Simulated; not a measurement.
# A free layer of ZrSeS, part 3 of 3

The task, for ZrSeS: take one layer out and relax it, get the exfoliation energy, then compute the sheet's bands, levels and charges.

DFT PBE+D3(BJ), scalar-relativistic, plane waves, PAW. The steps go on from the part before.

**6. Bands, density of states and charges of the sheet**

input.yaml reads:

```yaml
crystal:
  lattice:
    - [3.7007814429, 0.0, 0.0]
    - [-1.8503907214, 3.2049707434, 0.0]
    - [0.0, 0.0, 32.1059203456]
  atoms:
    - { symbol: Se, position: [0.3333333333, 0.6666666667, 0.4524799426] }
    - { symbol: Zr, position: [0.6666666667, 0.3333333333, 0.5038163394] }
    - { symbol: S, position: [0.0, 0.0, 0.5474378638] }
  periodic: [true, true, false]
basis:
  ecutwfc: 420
kpoints:
  mp_grid: { grid: [12, 12, 1] }
  band_path:
    path:
      - [0, 0, 0]
      - [0.5, 0, 0]
      - [0.3333333333333, 0.3333333333333, 0]
      - [0, 0, 0]
    npoints: 16
hamiltonian:
  xc: pbe
  dispersion: d3bj
scf:
  occupations: { method: gaussian, width: 0.02 }
output:
  forces: true
  stress: true
  eigenvalues: true
  populations: true
  dos: { projected: true, de: 0.02, nscf_kmesh: { grid: [24, 24, 1] } }
  bader: true
  write_density: true
  write_potential: true
  elf: true
  volumetric_format: npy
```

On the command line:

```
$ dft run input.yaml --threads 1 --pin off --max-ram 3072MiB --backend cpu --events-out ev --progress --plain --runs-dir out
```

The log of the run:

```text
Warning: RAYON_NUM_THREADS=1 ignored (pool sized by the plan → 1); use --threads N
Engine: dft, x86_64-unknown-linux-gnu
Pseudopotentials: kind: paw
Pseudopotential: Se, paw, valence charge 16, recommended cutoff 420 eV (normal), Se.paw
Pseudopotential: Zr, paw, valence charge 12, recommended cutoff 420 eV (normal), Zr.paw
Pseudopotential: S, paw, valence charge 6, recommended cutoff 420 eV (normal), S.paw
Functional definition: PBE
  parameter kappa = 0.804
  parameter beta = 0.06672455060314922
  exchange = pbe_x(kappa = kappa, mu = beta*pi^2/3)
  correlation = pbe_c(beta = beta)
Crystal: 3 atoms, lattice volume = 380.805 Å³
Basis set: ecut = 420 eV, 7451 PW (Γ), exchange–correlation on 50×50×432 points (8 copies of the dense FFT grid, shifted against one another)
Bands: 21, of which v1, the nominal top of the filled ones, is band 17 counted from 1 (16 counted from 0)
Symmetry: 6 space group operations
Space group: P3m1 (ITA 156), of the structure as read, at distance tolerance 7.2e-5 Å
k-points: 19 of 144 (time reversal used)
Non-local potential: Se, projectors of the file, l = 0: 2, l = 1: 2, l = 2: 3, l = 3: 1
Non-local potential: Zr, projectors of the file, l = 0: 3, l = 1: 2, l = 2: 2, l = 3: 2
Non-local potential: S, projectors of the file, l = 0: 2, l = 1: 2, l = 2: 2
PAW form: soft (Blöchl's): semilocal exchange-correlation on the pseudo side does not see the compensation charge
PAW one-centre angular grid: Se, 590 points (default); XC on 64 Gauss nodes
PAW one-centre angular grid: Zr, 590 points (default); XC on 64 Gauss nodes
PAW one-centre angular grid: S, 110 points (default); XC on 64 Gauss nodes
Initial density: superposition of atomic densities (neutral atoms: chi_scale 0, normalization atom), corrected by the library's trained network
Initial wavefunctions: pseudopotential atomic-orbital guess
Functional: x = pbe(κ = 0.804, μ = 0.2195149727645171), c = pbe(β = 0.06672455060314922)
SCF iter   1: F=—  HF=-10560.131050 eV  |F-HF|=—  |Δ(HF+E_count)|=         —  Δρ=9.05e-4  dr2=2.07e-2  ethr=1.77e-3  ⟨swp⟩=13.4  Hψ=3022  notcnv=0
preconditioner: auto → Resta (q_TF=auto, 1.824 Å⁻¹)  ε∞=2.0  [insulator: Δε(μ)=0.641 eV  Ē_g=7.590 eV  σ=0.020 eV  W_gap=1.00  n_scr=18 (ndim 8)  ℏωp=7.6 eV  f_vac=0.787  D(μ)=0.00/eV (n_scr^D=0)  ε∞_Penn≈2.0  vacuum switching on, ρ_ref=4.2e-3 e/Å³]
SCF iter   2: F=—  HF=-10560.134122 eV  |F-HF|=—  |Δ(HF+E_count)|=   3.07e-3  Δρ=1.18e-3  dr2=5.00e-2  ethr=6.10e-5  ⟨swp⟩=4.6  Hψ=1052  notcnv=0
SCF iter   3: F=—  HF=-10560.129306 eV  |F-HF|=—  |Δ(HF+E_count)|=   4.82e-3  Δρ=2.72e-4  dr2=5.39e-4  ethr=6.10e-5  ⟨swp⟩=3.1  Hψ=642  notcnv=0
SCF iter   4: F=—  HF=-10560.129762 eV  |F-HF|=—  |Δ(HF+E_count)|=   4.55e-4  Δρ=1.50e-4  dr2=2.01e-4  ethr=1.59e-6  ⟨swp⟩=3.2  Hψ=755  notcnv=0
SCF iter   5: F=—  HF=-10560.129873 eV  |F-HF|=—  |Δ(HF+E_count)|=   1.11e-4  Δρ=4.19e-5  dr2=1.07e-5  ethr=5.92e-7  ⟨swp⟩=3.1  Hψ=674  notcnv=0
SCF iter   6: F=—  HF=-10560.129972 eV  |F-HF|=—  |Δ(HF+E_count)|=   9.85e-5  Δρ=1.30e-5  dr2=8.42e-7  ethr=3.14e-8  ⟨swp⟩=3.7  Hψ=833  notcnv=0
SCF iter   7: F=-10560.129973 eV  HF=-10560.129972 eV  |F-HF|=3.70e-7  |Δ(HF+E_count)|=   6.93e-7  Δρ=3.90e-6  dr2=6.50e-8  ethr=2.94e-10  ⟨swp⟩=15.8  Hψ=4528  notcnv=0
SCF 1 converged in 7 iterations: F = -10560.129973 eV  dr2 = 6.50e-8
NSCF: frozen V_eff on 49 k-points
NSCF: frozen V_eff on 61 k-points
WARN: The input density's exchange-correlation potential varies sharply where the density is thin. Do not read a vacuum level from v_tot or v_xc, or from such a field of the output density. On a cell that repeats whose density bears no net charge and no dipole along the vacuum's axis use v_es (v_loc + v_h of the components); under efield.dipole_correction with no amplitude use v_es + v_field, which holds any external_charges[].barrier, or the levels of the report's work_function block, which leave it out; under a non-zero efield.amplitude the vacuum is tilted and has no level; on a cell that repeats and bears such a dipole with no correction it is tilted too, and efield.dipole_correction with no amplitude gives each side of its ramp a level where efield: is served; in a cell that repeats whose density bears a net charge (total_charge, or a fill off its count) it is curved and has none; of a slab under crystal.periodic whose density bears no net charge use v_es, which has a level on each side, short of where the two are joined; of another it falls or rises all the way out and has none; of a slab beside external_charges read slab_vacuum_level instead, which it has where they leave it neutral. The grid or the basis barely resolves most such structure, and the values can differ between equally converged runs; as a rule a tighter scf.convergence.dr2_threshold does not remove it. Where the density itself ripples (under the LDA too) a higher basis.ecutwfc lessens it. The files hold the spikes' plane waves up to the density's cutoff. Files: v_tot and the like, and their columns of v_z.tsv (output.write_potential); v_xc and the like, and their columns of v_comp_z.tsv (output.write_potential_components); where files of the output density stand in their place, no point of their own thin density is over the threshold below, and this is of outcome.potential() and, of a run that writes arrays (npy), the arrays of these names. Measured: with its Gaussian average of σ = 0.25 Å subtracted twice, the exchange-correlation potential is over 0.1 eV at 509 of the grid points where the equally averaged density (valence and model cores) is under 1e-3 e/Å³, and 0.271 eV at the most among them, at an averaged density of 8.2e-6 e/Å³. See output.write_potential in the manual, Limitations
SCF converged after 7 iterations
Free energy (F): -10560.129973 eV
Harris-Foulkes:  -10560.129972 eV  (|F-HF|=3.70e-7)
Internal energy: -10560.129973 eV  (E = F + TS)
E sigma→0 (E₀):  -10560.129973 eV
Fermi energy:    -5.470439 eV
--- Per-component energies (eV) ---
  E_band       = -1003.175945
  E_kinetic    = 558.483104
  E_local      = -61305.472604  (includes V_loc(G=0)·N_el)
  E_nonlocal   = -489.716371
  E_hartree    = 30237.993004
  E_xc         = -363.960064
  E_vxc        = -377.677761  (∫ρ·V_xc dr)
  E_paw        = -5464.579250  (= ΣΔE_a)
  E_vpaw       = 135.196852  (= ΣTr[D̂ρ^β])
  E_aug_tail   = -0.000569  (compensation charges beyond the density's cutoff)
  E_ewald      = 26267.900866
  E_disp       = -0.778090  (pairwise vdW)
  E_smearing   = -0.000000  (= −TS)
  E_closure    = 0.000000  (closes the sum)
  Σ components = -10560.129973   (vs F -10560.129973, Δ=0.00e0)
--- Forces (eV/Å), atoms counted from 1 ---
  atom   1  Se     0.00000000     0.00000000     0.00040376
  atom   2  Zr     0.00000000    -0.00000000    -0.00460966
  atom   3  S      0.00000000    -0.00000000     0.00416772
  max |Σ_I F_I| component: 3.82e-5 eV/Å
--- 2D stress c σ (N/m, compression-positive) ---
        0.003245      -0.000000       0.000000
       -0.000000       0.003245       0.000000
        0.000000       0.000000       0.000000
  P = ½ c Tr σ = 0.0032 N/m
--- Band table (eV; the first three rows and the last of 19) ---
  k-point 0: bands = ["-55.0671", "-52.3879", "-52.3879", "-52.3799", "-52.3799", "-52.3748", "-33.1240", "-32.9926", "-32.9926", "-18.6930", "-17.6841", "-9.9258", "-8.6473", "-8.6473", "-7.0183", "-5.7823", "-5.7823", "-4.5412", "-4.5412", "-3.7977", "-1.0668"]
  k-point 1: bands = ["-55.0661", "-52.3879", "-52.3879", "-52.3799", "-52.3799", "-52.3748", "-33.1204", "-33.0089", "-32.9961", "-18.6256", "-17.6858", "-9.8376", "-8.8215", "-8.6124", "-6.8651", "-6.3152", "-6.0226", "-4.4654", "-4.2641", "-3.6587", "-1.4749"]
  k-point 2: bands = ["-55.0632", "-52.3878", "-52.3877", "-52.3799", "-52.3799", "-52.3747", "-33.1106", "-33.0528", "-33.0056", "-18.4383", "-17.6888", "-9.6000", "-9.1250", "-8.5303", "-7.3734", "-6.5711", "-6.4117", "-4.5647", "-3.7825", "-3.3755", "-1.8742"]
  k-point 18: bands = ["-55.0493", "-52.3875", "-52.3866", "-52.3801", "-52.3796", "-52.3743", "-33.1602", "-33.1502", "-33.0624", "-17.6569", "-17.4523", "-9.5357", "-9.2711", "-9.1757", "-8.0590", "-7.8376", "-7.7708", "-3.7650", "-3.3001", "-3.0476", "-1.1594"]
--- Löwdin populations: 3 sites ---
  site symbol       q [e]
     0     Se     16.2849
     1     Zr     11.2418
     2      S      6.3380
  spilling = 0.003980 (of n_electrons = 34.000000)
--- Bader charges: 3 sites ---
  site symbol  charge [e]  shift [e]
     0     Se     -0.9276     0.0004
     1     Zr      1.9882     0.0010
     2      S     -1.0606     0.0006
  estimated error of the sums over rays = 8.3e-4 e
```

Wall time 60 s (1 thread of an x86-64 CPU, shared host); peak memory 0.72 GiB.

This gives gap 0.62 eV; ionisation potential 5.77 eV (top face), 5.80 eV (bottom face); electron affinity 5.14 eV (top face), 5.17 eV (bottom face).

Plane-averaged electrostatic potential energy of an electron across the slab, counted from the valence-band top:

z (Å), V (eV) and a bar:
```
     8.62       5.80 ##############################
     8.92       5.80 ##############################
     9.22       5.80 ##############################
     9.51       5.80 ##############################
     9.81       5.80 ##############################
    10.11       5.80 ##############################
    10.40       5.80 ##############################
    10.70       5.80 ##############################
    11.00       5.80 ##############################
    11.30       5.80 ##############################
    11.59       5.79 ##############################
    11.89       5.78 ##############################
    12.19       5.76 ##############################
    12.49       5.71 ##############################
    12.78       5.58 ##############################
    13.08       5.25 #############################
    13.38       4.45 ############################
    13.67       2.24 ########################
    13.97      -0.58 ####################
    14.27      -1.81 ##################
    14.57      -2.53 #################
    14.86      -3.33 ###############
    15.16      -4.17 ##############
    15.46      -5.42 ############
    15.76      -9.58 #####
    16.35     -12.74 
    16.65      -9.37 #####
    16.94      -6.72 ##########
    17.24      -6.31 ##########
    17.54      -5.39 ############
    17.84      -3.84 ##############
    18.13      -0.62 ####################
    18.43       3.11 ##########################
    18.73       4.74 ############################
    19.03       5.37 #############################
    19.32       5.61 ##############################
    19.62       5.71 ##############################
    19.92       5.74 ##############################
    20.21       5.76 ##############################
    20.51       5.76 ##############################
    20.81       5.77 ##############################
    21.11       5.77 ##############################
    21.40       5.77 ##############################
    21.70       5.77 ##############################
    22.00       5.77 ##############################
    22.30       5.77 ##############################
    22.59       5.77 ##############################
    22.89       5.77 ##############################
    23.19       5.77 ##############################
    23.48       5.77 ##############################
```

Site by site:

```csv
atom,Löwdin electrons,Bader charge (e),Bader volume (Å³)
Se1,16.28,-0.93,33.8
Zr2,11.24,+1.99,13.1
S3,6.34,-1.06,30.7
```

bands.tsv at the labelled points (eV, zero at the valence-band top; the bands nearest the gap):

```tsv
point	band 14	band 15	band 16	band 17	band 18	band 19	band 20	band 21
Γ	-2.87	-1.24	0.00	0.00	1.24	1.24	1.99	4.72
M	-2.73	-2.65	-1.53	-1.02	0.62	2.89	3.22	5.03
K	-3.39	-2.28	-2.06	-1.99	2.02	2.48	2.73	4.62
Γ	-2.87	-1.24	0.00	0.00	1.24	1.24	1.99	4.72
```

Highest filled and lowest empty level along the path:

```
distance (1/Å)  highest filled (eV)  lowest empty (eV)
          0.00                 0.00               1.24
          0.25                -0.44               1.29
          0.49                -0.85               1.00
          0.74                -1.03               0.73
          0.98                -1.02               0.62
          1.12                -1.36               0.89
          1.26                -1.58               1.37
          1.40                -1.77               1.80
          1.55                -1.99               2.02
          1.83                -1.46               1.76
          2.11                -0.86               1.54
          2.40                -0.64               1.51
          2.68                 0.00               1.24
```

Counts of states by energy window (eV from the valence-band top), total and by projection:

```csv
from,to,total,Se 4p,Zr 4d,S 3p
-4,-3,3.15,0.88,0.68,1.34
-3,-2,3.99,1.08,1.07,1.69
-2,-1,2.82,1.62,0.33,0.76
-1,0,1.10,0.63,0.12,0.32
0,1,0.47,0.04,0.34,0.06
1,2,1.89,0.20,1.44,0.18
2,3,2.73,0.32,2.09,0.22
```

The solved bands begin to run out at 3.9 eV, so nothing above is shown.

A further 23 or so states lie below the table's range.

Density in a lattice plane of the grid's cell (edges 3.70 and 32.11 Å, at 0.000 of the third edge), which holds S.

Ten even steps from '0' (0.00 e/Å³) to '9' (1.09 e/Å³):
```
000000
000000
000000
000000
000000
000000
000000
000000
192029
111311
002420
000000
000000
000000
000000
000000
000000
000000
000000
000000
```
Columns run along the first of these edges and rows up along the second, over one cell in 6 and 20 even steps from the bottom left corner. Atoms in the plane (fractional): S at (0.00, 0.55).

ELF in the same plane.

Values, 12 rows by 6 columns:
```
0.00 0.00 0.00 0.00 0.00 0.00
0.00 0.00 0.00 0.00 0.00 0.00
0.00 0.00 0.00 0.00 0.00 0.00
0.00 0.00 0.00 0.00 0.00 0.00
0.87 0.80 0.36 0.02 0.36 0.80
0.40 0.23 0.09 0.19 0.09 0.23
0.01 0.05 0.40 0.61 0.40 0.05
0.00 0.00 0.00 0.00 0.00 0.00
0.00 0.00 0.00 0.00 0.00 0.00
0.00 0.00 0.00 0.00 0.00 0.00
0.00 0.00 0.00 0.00 0.00 0.00
0.00 0.00 0.00 0.00 0.00 0.00
```
Columns run along the first of these edges and rows up along the second, over one cell in 6 and 12 even steps from the bottom left corner. Atoms in the plane (fractional): S at (0.00, 0.55).

Both are smooth fields of the valence electrons: close to the nuclei they are not physical.

The highest ELF values outside the cores: 0.91 beside S, off the lines to its neighbours, 1.0 Å from S; 0.87 beside Se, off the lines to its neighbours, 1.0 Å from Se.

**7. The same system, input altered**

input.yaml reads:

```yaml
crystal:
  lattice:
    - [3.7007814429, 0.0, 0.0]
    - [-1.8503907214, 3.2049707434, 0.0]
    - [0.0, 0.0, 32.1059203456]
  atoms:
    - { symbol: Se, position: [0.3333333333, 0.6666666667, 0.4524799426] }
    - { symbol: Zr, position: [0.6666666667, 0.3333333333, 0.5038163394] }
    - { symbol: S, position: [0.0, 0.0, 0.5474378638] }
  periodic: [true, true, false]
kpoints:
  mp_grid: { grid: [12, 12, 1] }
hamiltonian:
  xc: pbe
  dispersion: d3bj
scf:
  occupations: { method: gaussian, width: 0.02 }
  convergence: { dr2_threshold: 0.0001 }
output:
  forces: true
  eigenvalues: true
  stress: true
accuracy: medium
```

On the command line:

```
$ dft run input.yaml --threads 1 --pin off --max-ram 3072MiB --backend cpu --events-out ev --progress --plain --runs-dir out
```

The log of the run, cut to the lines that bear on the results:

```text
Warning: scf.convergence.dr2_threshold = 1e-4 eV is looser than this run's default, which is 1e-7 eV or tighter. The error in the forces grows as the threshold's square root, so leave the key out unless less accurate forces are enough
Warning: output.stress: scf.convergence.dr2_threshold = 1e-4 eV is looser than the 3e-10 eV advised for a printed stress (1e-10 eV for each atom of the cell: 3). What an SCF threshold leaves in a stress goes as its square root, and in the free energy as the threshold itself, and one [...]
Warning: RAYON_NUM_THREADS=1 ignored (pool sized by the plan → 1); use --threads N
[...]
[... 1 set-up line as earlier in the session ...]
[...]
SCF iter   6: F=-10560.129973 eV  HF=-10560.129972 eV  |F-HF|=9.25e-7  |Δ(HF+E_count)|=   1.41e-5  Δρ=1.31e-5  dr2=8.32e-7  ethr=3.14e-8  ⟨swp⟩=11.2  Hψ=2016  notcnv=0
[...]
SCF converged after 6 iterations
Free energy (F): -10560.129973 eV
[...]
E sigma→0 (E₀):  -10560.129973 eV
Fermi energy:    -5.468554 eV
[...]
--- Forces (eV/Å), atoms counted from 1 ---
  atom   1  Se     0.00000000     0.00000000     0.00056915
  atom   2  Zr     0.00000000    -0.00000000    -0.00462380
  atom   3  S      0.00000000    -0.00000000     0.00390677
[...]
--- 2D stress c σ (N/m, compression-positive) ---
        0.002749       0.000000       0.000000
       -0.000000       0.002749       0.000000
        0.000000       0.000000       0.000000
  P = ½ c Tr σ = 0.0027 N/m
--- Band table (eV; the first three rows and the last of 19) ---
[... band rows left out ...]
[...]
```

It took 8.4 s on 1 thread of an x86-64 CPU, shared host; peak memory 0.58 GiB.

**8. A look at that input**

The run converged and reported no error, with warnings (force scf threshold loose, stress scf threshold loose). Its log warns: «scf.convergence.dr2_threshold = 1e-4 eV is looser than this run's default, which is 1e-7 eV or tighter. The error in the forces grows as the threshold's square root ...»

The threshold asked is loose, but the program put off the close and ended at dr2 = 8.3e-7, so little accuracy was lost here.

To undo it: delete scf.convergence.dr2_threshold (the default then holds).

```csv
run,ending,energy change,gap (eV),force (eV/Å),cycles,time
step 6,converged,0,0.62,0.00,7,60 s
altered,converged,0.0 meV/atom,0.62,0.00,6,8.4 s
```

The changed convergence setting doesn't alter the result here (within 0.5 meV/atom).

**9. Results**

What follows sums up all 3 parts.

```
            quantity                                      value
       relaxed layer      a = 3.701 Å, b = 3.701 Å, γ = 120.00°
  exfoliation energy                                27.0 meV/Å²
                 gap                                    0.62 eV
ionisation potential  5.77 eV (top face), 5.80 eV (bottom face)
   electron affinity  5.14 eV (top face), 5.17 eV (bottom face)
       Bader charges              Se -0.93, Zr +1.99, S -1.06 e
```

In words: The exfoliation energy is 27.0 meV/Å², in the range of van der Waals layers. The sheet has a gap of 0.62 eV, indirect on the path, with the valence top at Γ and the conduction bottom at M. Of the projected weight, the top eV of the valence band is Se 4p (58 %) and S 3p (29 %), and the lowest eV of the conduction band Zr 4d (78 %). By Bader's charges (2.0 e at most) the bonding is polar. Gaps are read on the k points sampled, so a crossing between them can be missed.
